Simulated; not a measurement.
# InGaTe2: densities and their differences, part 2 of 4

For InGaTe2 at its listed geometry, this session asks how the density differs from that of free atoms, which states sit where, how expansion changes the bonding charge, how the functional moves the density and where a hole goes.

DFT PBE, scalar-relativistic, plane waves, PAW. The steps go on from the part before.

## (5) The cell at 112 % of its volume

Fractional coordinates and the k mesh are kept.

Input file input.yaml:

```yaml
crystal:
  lattice:
    - [0.0, 0.0, 7.0822462513]
    - [-4.4501429516, 4.4501429516, 3.5411231256]
    - [-4.4501429516, -4.4501429516, 3.5411231256]
  atoms:
    - { symbol: In, position: [0.75, 0.0, 0.0] }
    - { symbol: In, position: [0.25, 0.0, 0.0] }
    - { symbol: Ga, position: [0.75, 0.5, 0.5] }
    - { symbol: Ga, position: [0.25, 0.5, 0.5] }
    - { symbol: Te, position: [0.671327, 0.5, 0.157346] }
    - { symbol: Te, position: [0.828673, 0.842654, 0.5] }
    - { symbol: Te, position: [0.171327, 0.157346, 0.5] }
    - { symbol: Te, position: [0.328673, 0.5, 0.842654] }
basis:
  ecutwfc: 420
  fft_grid_basis: typed
kpoints:
  mp_grid: { grid: [6, 6, 6] }
hamiltonian:
  xc: pbe
  pseudopotentials: { kind: paw }
scf:
  occupations: { method: gaussian, width: 0.05 }
output:
  forces: true
  stress: true
  eigenvalues: true
  bader: true
  write_density: true
  volumetric_format: npy
  elf: true
```

On the command line:

```bash
> dft run input.yaml --threads 2 --pin off --max-ram 4096MiB --backend cpu --events-out ev --progress --plain --runs-dir out
```

The program printed:

```text
Warning: RAYON_NUM_THREADS=2 ignored (pool sized by the plan → 2); use --threads N
Engine: dft, aarch64-unknown-linux-gnu
Pseudopotentials: kind: paw
Pseudopotential: In, paw, valence charge 13, recommended cutoff 420 eV (normal), In.paw
Pseudopotential: Ga, paw, valence charge 13, recommended cutoff 420 eV (normal), Ga.paw
Pseudopotential: Te, paw, valence charge 16, recommended cutoff 420 eV (normal), Te.paw
Functional definition: PBE
  parameter kappa = 0.804
  parameter beta = 0.06672455060314922
  exchange = pbe_x(kappa = kappa, mu = beta*pi^2/3)
  correlation = pbe_c(beta = beta)
Crystal: 8 atoms, lattice volume = 280.510 Å³
Basis set: ecut = 420 eV, 5447 PW (Γ), exchange–correlation on 96×100×100 points (8 copies of the dense FFT grid, shifted against one another)
Bands: 70, of which v1, the nominal top of the filled ones, is band 58 counted from 1 (57 counted from 0)
Symmetry: 16 space group operations
Space group: I4/mcm (ITA 140), of the structure as read, at distance tolerance 6.5e-5 Å
k-points: 30 of 216
Non-local potential: In, projectors of the file, l = 0: 2, l = 1: 2, l = 2: 2, l = 3: 2
Non-local potential: Ga, projectors of the file, l = 0: 2, l = 1: 2, l = 2: 3, l = 3: 1
Non-local potential: Te, projectors of the file, l = 0: 2, l = 1: 2, l = 2: 2, l = 3: 2
PAW form: soft (Blöchl's): semilocal exchange-correlation on the pseudo side does not see the compensation charge
PAW one-centre angular grid: In, 590 points (default); XC on 64 Gauss nodes
PAW one-centre angular grid: Ga, 590 points (default); XC on 64 Gauss nodes
PAW one-centre angular grid: Te, 590 points (default); XC on 64 Gauss nodes
Initial density: superposition of atomic densities (neutral atoms: chi_scale 0, normalization atom), corrected by the library's trained network
Initial wavefunctions: pseudopotential atomic-orbital guess
Functional: x = pbe(κ = 0.804, μ = 0.2195149727645171), c = pbe(β = 0.06672455060314922)
SCF iter   1: F=—  HF=-46683.612795 eV  |F-HF|=—  |Δ(HF+E_count)|=         —  Δρ=1.08e-3  dr2=3.37e-3  ethr=1.77e-3  ⟨swp⟩=6.1  Hψ=7815  notcnv=0  defer=16
preconditioner: auto → Resta (q_TF=auto, 2.355 Å⁻¹)  ε∞=3.3  [insulator: Δε(μ)=0.176 eV  Ē_g=12.828 eV  σ=0.050 eV  W_gap=0.98  n_scr=70 (ndim 8)  ℏωp=19.3 eV  f_vac=0.004  D(μ)=0.02/eV (n_scr^D=0)  ε∞_Penn≈3.3]
SCF iter   2: F=—  HF=-46683.609525 eV  |F-HF|=—  |Δ(HF+E_count)|=   3.27e-3  Δρ=5.66e-4  dr2=7.86e-4  ethr=2.91e-6  ⟨swp⟩=2.0  Hψ=4188  notcnv=0  defer=57
SCF iter   3: F=—  HF=-46683.610120 eV  |F-HF|=—  |Δ(HF+E_count)|=   5.95e-4  Δρ=2.76e-4  dr2=2.01e-4  ethr=6.77e-7  ⟨swp⟩=2.9  Hψ=3538  notcnv=0  defer=57
SCF iter   4: F=—  HF=-46683.610394 eV  |F-HF|=—  |Δ(HF+E_count)|=   2.74e-4  Δρ=5.41e-5  dr2=8.29e-6  ethr=1.74e-7  ⟨swp⟩=2.1  Hψ=2629  notcnv=0  defer=57
SCF iter   5: F=—  HF=-46683.610366 eV  |F-HF|=—  |Δ(HF+E_count)|=   2.81e-5  Δρ=1.35e-5  dr2=6.07e-7  ethr=7.14e-9  ⟨swp⟩=2.0  Hψ=3669  notcnv=0  defer=57
SCF iter   6: F=-46683.610366 eV  HF=-46683.610366 eV  |F-HF|=1.67e-8  |Δ(HF+E_count)|=   2.70e-7  Δρ=4.30e-6  dr2=7.11e-8  ethr=8.62e-11  ⟨swp⟩=10.7  Hψ=10906  notcnv=0
SCF 1 converged in 6 iterations: F = -46683.610366 eV  dr2 = 7.11e-8
SCF converged after 6 iterations
Free energy (F): -46683.610366 eV
Harris-Foulkes:  -46683.610366 eV  (|F-HF|=1.67e-8)
Internal energy: -46683.610323 eV  (E = F + TS)
E sigma→0 (E₀):  -46683.610344 eV
Entropy (-TS):   -0.000043 eV (-0.005 meV/atom)
Fermi energy:    6.373890 eV
--- Per-component energies (eV) ---
  E_band       = -1466.000242
  E_kinetic    = 1418.883649
  E_local      = -12683.437930  (includes V_loc(G=0)·N_el)
  E_nonlocal   = 340.505210
  E_hartree    = 6557.673057
  E_xc         = -1060.510102
  E_vxc        = -722.361107  (∫ρ·V_xc dr)
  E_paw        = -30927.685652  (= ΣΔE_a)
  E_vpaw       = -2934.934748  (= ΣTr[D̂ρ^β])
  E_aug_tail   = -0.000869  (compensation charges beyond the density's cutoff)
  E_ewald      = -10329.037685
  E_smearing   = -0.000043  (= −TS)
  E_closure    = 0.000000  (closes the sum)
  Σ components = -46683.610366   (vs F -46683.610366, Δ=0.00e0)
--- Forces (eV/Å), atoms counted from 1 ---
  atom   1  In     0.00000000     0.00000000     0.00000000
  atom   2  In     0.00000000    -0.00000000    -0.00000000
  atom   3  Ga     0.00000000     0.00000000     0.00000000
  atom   4  Ga     0.00000000    -0.00000000    -0.00000000
  atom   5  Te    -0.45270116    -0.45270116    -0.00000000
  atom   6  Te     0.45270116    -0.45270116     0.00000000
  atom   7  Te    -0.45270116     0.45270116    -0.00000000
  atom   8  Te     0.45270116     0.45270116     0.00000000
  max |Σ_I F_I| component: 3.33e-16 eV/Å
--- Stress (GPa, compression-positive) ---
       -3.070092      -0.000000       0.000000
       -0.000000      -3.070092      -0.000000
        0.000000      -0.000000      -3.599703
  P = ⅓ Tr σ = -3.2466 GPa (-32.466 kbar)
--- Band table (eV; the first three rows and the last of 30) ---
  k-point 0: bands = ["-30.0841", "-30.0841", "-30.0837", "-30.0835", "-30.0832", "-30.0827", "-30.0827", "-30.0826", "-30.0111", "-30.0106", "-30.0103", "-30.0103", "-29.9832", "-29.9832", "-29.9832", "-29.9827", "-29.9691", "-29.9690", "-29.9680", "-29.9680", "-8.6576", "-8.6576", "-8.6338", "-8.6321", "-8.6110", "-8.6051", "-8.6051", "-8.5946", "-8.5907", "-8.5676", "-8.0861", "-8.0103", "-8.0103", "-7.9718", "-7.9649", "-7.9582", "-7.9573", "-7.9403", "-7.9403", "-7.9006", "-5.1348", "-4.1090", "-3.8038", "-3.8038", "0.5611", "0.7300", "2.3032", "2.6396", "3.1354", "3.1354", "3.2874", "3.3305", "3.3305", "3.8898", "5.2272", "5.2272", "5.3924", "5.6900", "8.0154", "8.3478", "8.5957", "9.1971", "9.1971", "9.8733", "9.8733", "10.9874", "10.9883", "10.9883", "11.1986", "11.1986"]
  k-point 1: bands = ["-30.0842", "-30.0841", "-30.0836", "-30.0835", "-30.0831", "-30.0827", "-30.0827", "-30.0826", "-30.0110", "-30.0107", "-30.0103", "-30.0103", "-29.9832", "-29.9832", "-29.9832", "-29.9828", "-29.9690", "-29.9689", "-29.9681", "-29.9680", "-8.6576", "-8.6575", "-8.6338", "-8.6318", "-8.6111", "-8.6051", "-8.6051", "-8.5946", "-8.5906", "-8.5676", "-8.0861", "-8.0104", "-8.0097", "-7.9712", "-7.9652", "-7.9584", "-7.9573", "-7.9403", "-7.9402", "-7.9007", "-5.0871", "-4.1258", "-3.8671", "-3.8067", "0.5832", "0.6729", "2.0229", "2.7308", "2.7690", "3.3052", "3.3538", "3.6824", "3.7739", "4.0878", "4.8397", "5.4062", "5.6062", "5.6419", "7.7521", "7.9175", "8.2648", "9.2234", "9.4522", "9.5289", "10.1783", "10.2783", "10.7300", "10.9049", "11.1924", "11.5717"]
  k-point 2: bands = ["-30.0844", "-30.0841", "-30.0836", "-30.0834", "-30.0829", "-30.0829", "-30.0827", "-30.0826", "-30.0110", "-30.0108", "-30.0103", "-30.0103", "-29.9833", "-29.9832", "-29.9831", "-29.9829", "-29.9690", "-29.9688", "-29.9682", "-29.9680", "-8.6576", "-8.6573", "-8.6338", "-8.6312", "-8.6113", "-8.6051", "-8.6051", "-8.5946", "-8.5906", "-8.5676", "-8.0859", "-8.0107", "-8.0084", "-7.9701", "-7.9658", "-7.9587", "-7.9571", "-7.9404", "-7.9402", "-7.9009", "-4.9698", "-4.1876", "-3.9871", "-3.8123", "0.5728", "0.7060", "1.5156", "2.4992", "2.9782", "3.3708", "3.9151", "4.0983", "4.3263", "4.3480", "4.8426", "5.2769", "5.5678", "5.6806", "7.3150", "7.6206", "7.6867", "8.6984", "8.7900", "9.5513", "10.0602", "10.5238", "10.5676", "10.8403", "11.0969", "11.1324"]
  k-point 29: bands = ["-30.0842", "-30.0842", "-30.0839", "-30.0839", "-30.0828", "-30.0828", "-30.0823", "-30.0823", "-30.0106", "-30.0106", "-30.0106", "-30.0106", "-29.9832", "-29.9832", "-29.9830", "-29.9830", "-29.9687", "-29.9687", "-29.9683", "-29.9683", "-8.6473", "-8.6473", "-8.6228", "-8.6228", "-8.6156", "-8.6156", "-8.5990", "-8.5990", "-8.5926", "-8.5926", "-7.9937", "-7.9937", "-7.9759", "-7.9759", "-7.9743", "-7.9743", "-7.9645", "-7.9645", "-7.9612", "-7.9612", "-4.5160", "-4.5160", "-4.0311", "-4.0311", "0.7648", "0.7648", "1.6012", "1.6012", "3.7197", "3.7197", "4.0226", "4.0226", "4.6528", "4.6528", "4.9208", "4.9208", "5.4993", "5.4993", "7.2326", "7.2326", "9.0902", "9.0902", "9.4323", "9.4323", "9.6522", "9.6522", "10.2558", "10.2558", "10.4024", "10.4024"]
--- Bader charges: 8 sites ---
  site symbol  charge [e]  shift [e]
     0     In      0.5118     0.0000
     1     In      0.5118     0.0000
     2     Ga      0.6081     0.0001
     3     Ga      0.6081     0.0001
     4     Te     -0.5600     0.0001
     5     Te     -0.5599     0.0001
     6     Te     -0.5600     0.0001
     7     Te     -0.5600     0.0001
  estimated error of the sums over rays = 2.8e-4 e
```

Run time: 77 s. Hardware: 2 threads of Arm Neoverse N1, shared host; peak memory 0.83 GiB.

Deformation density at this volume.

Deformation density in a lattice plane of the grid's cell (edges 7.08 and 7.22 Å, at 0.500 of the third edge), which holds Ga and Te.

Values in 10⁻³ e/Å³, 12 rows by 12 columns:
```
 -4.13  -9.57 -14.78  -3.88  -4.13 -15.03  -9.64  -4.15  -5.16  -3.86  -3.91  -5.17
 -5.28  -1.93  -9.44 -26.05  21.47 -25.64  -9.33  -1.42  -5.22  -5.21  -4.60  -5.17
-10.35  -5.71  28.08  30.88 -25.86 -32.39  31.78  29.56  -5.40 -10.46  -6.41  -6.36
-11.92 -29.34 -11.41  63.68  55.14  -4.65  56.86  64.58 -11.71 -29.87 -12.30  -5.91
 -2.79 -30.27 -61.89 -64.06  16.64  20.57  21.29  17.67 -66.45 -60.91 -30.77  -2.86
  3.20  -9.09 -72.94 490.97 -72.94  -9.09   3.20  -9.09 -72.94 490.97 -72.94  -9.09
 -2.79  -2.86 -30.77 -60.91 -66.45  17.67  21.29  20.57  16.64 -64.06 -61.89 -30.27
-11.92  -5.91 -12.30 -29.87 -11.71  64.58  56.86  -4.65  55.14  63.68 -11.41 -29.34
-10.35  -6.36  -6.41 -10.46  -5.40  29.56  31.78 -32.39 -25.86  30.88  28.08  -5.71
 -5.28  -5.17  -4.60  -5.21  -5.22  -1.42  -9.33 -25.64  21.47 -26.05  -9.44  -1.93
 -4.13  -5.17  -3.91  -3.86  -5.16  -4.15  -9.64 -15.03  -4.13  -3.88 -14.78  -9.57
 -4.10  -7.73  -0.78  13.44  -0.78  -7.73  -4.10  -7.73  -0.78  13.44  -0.78  -7.73
```
Columns run along the first of these edges and rows up along the second, over one cell in 12 and 12 even steps from the bottom left corner. Atoms in the plane (fractional): Ga at (0.75, 0.50), Ga at (0.25, 0.50), Te at (0.67, 0.16), Te at (0.33, 0.84).

**Describe the bonding charge.**

Ga–Te (2.79 Å): Δρ is +0.08 e/Å³ at the midpoint, where it peaks: a build-up of bond charge, the mark of a shared pair. In–Te (3.74 Å): Δρ is +0.008 e/Å³ at the midpoint, with little build-up between the atoms. The rearranged charge, half the integral of |Δρ|, is about 0.17 e an atom. Bader charges: In +0.51, Ga +0.61 and Te −0.56 e.

[end of part 2 of 4]
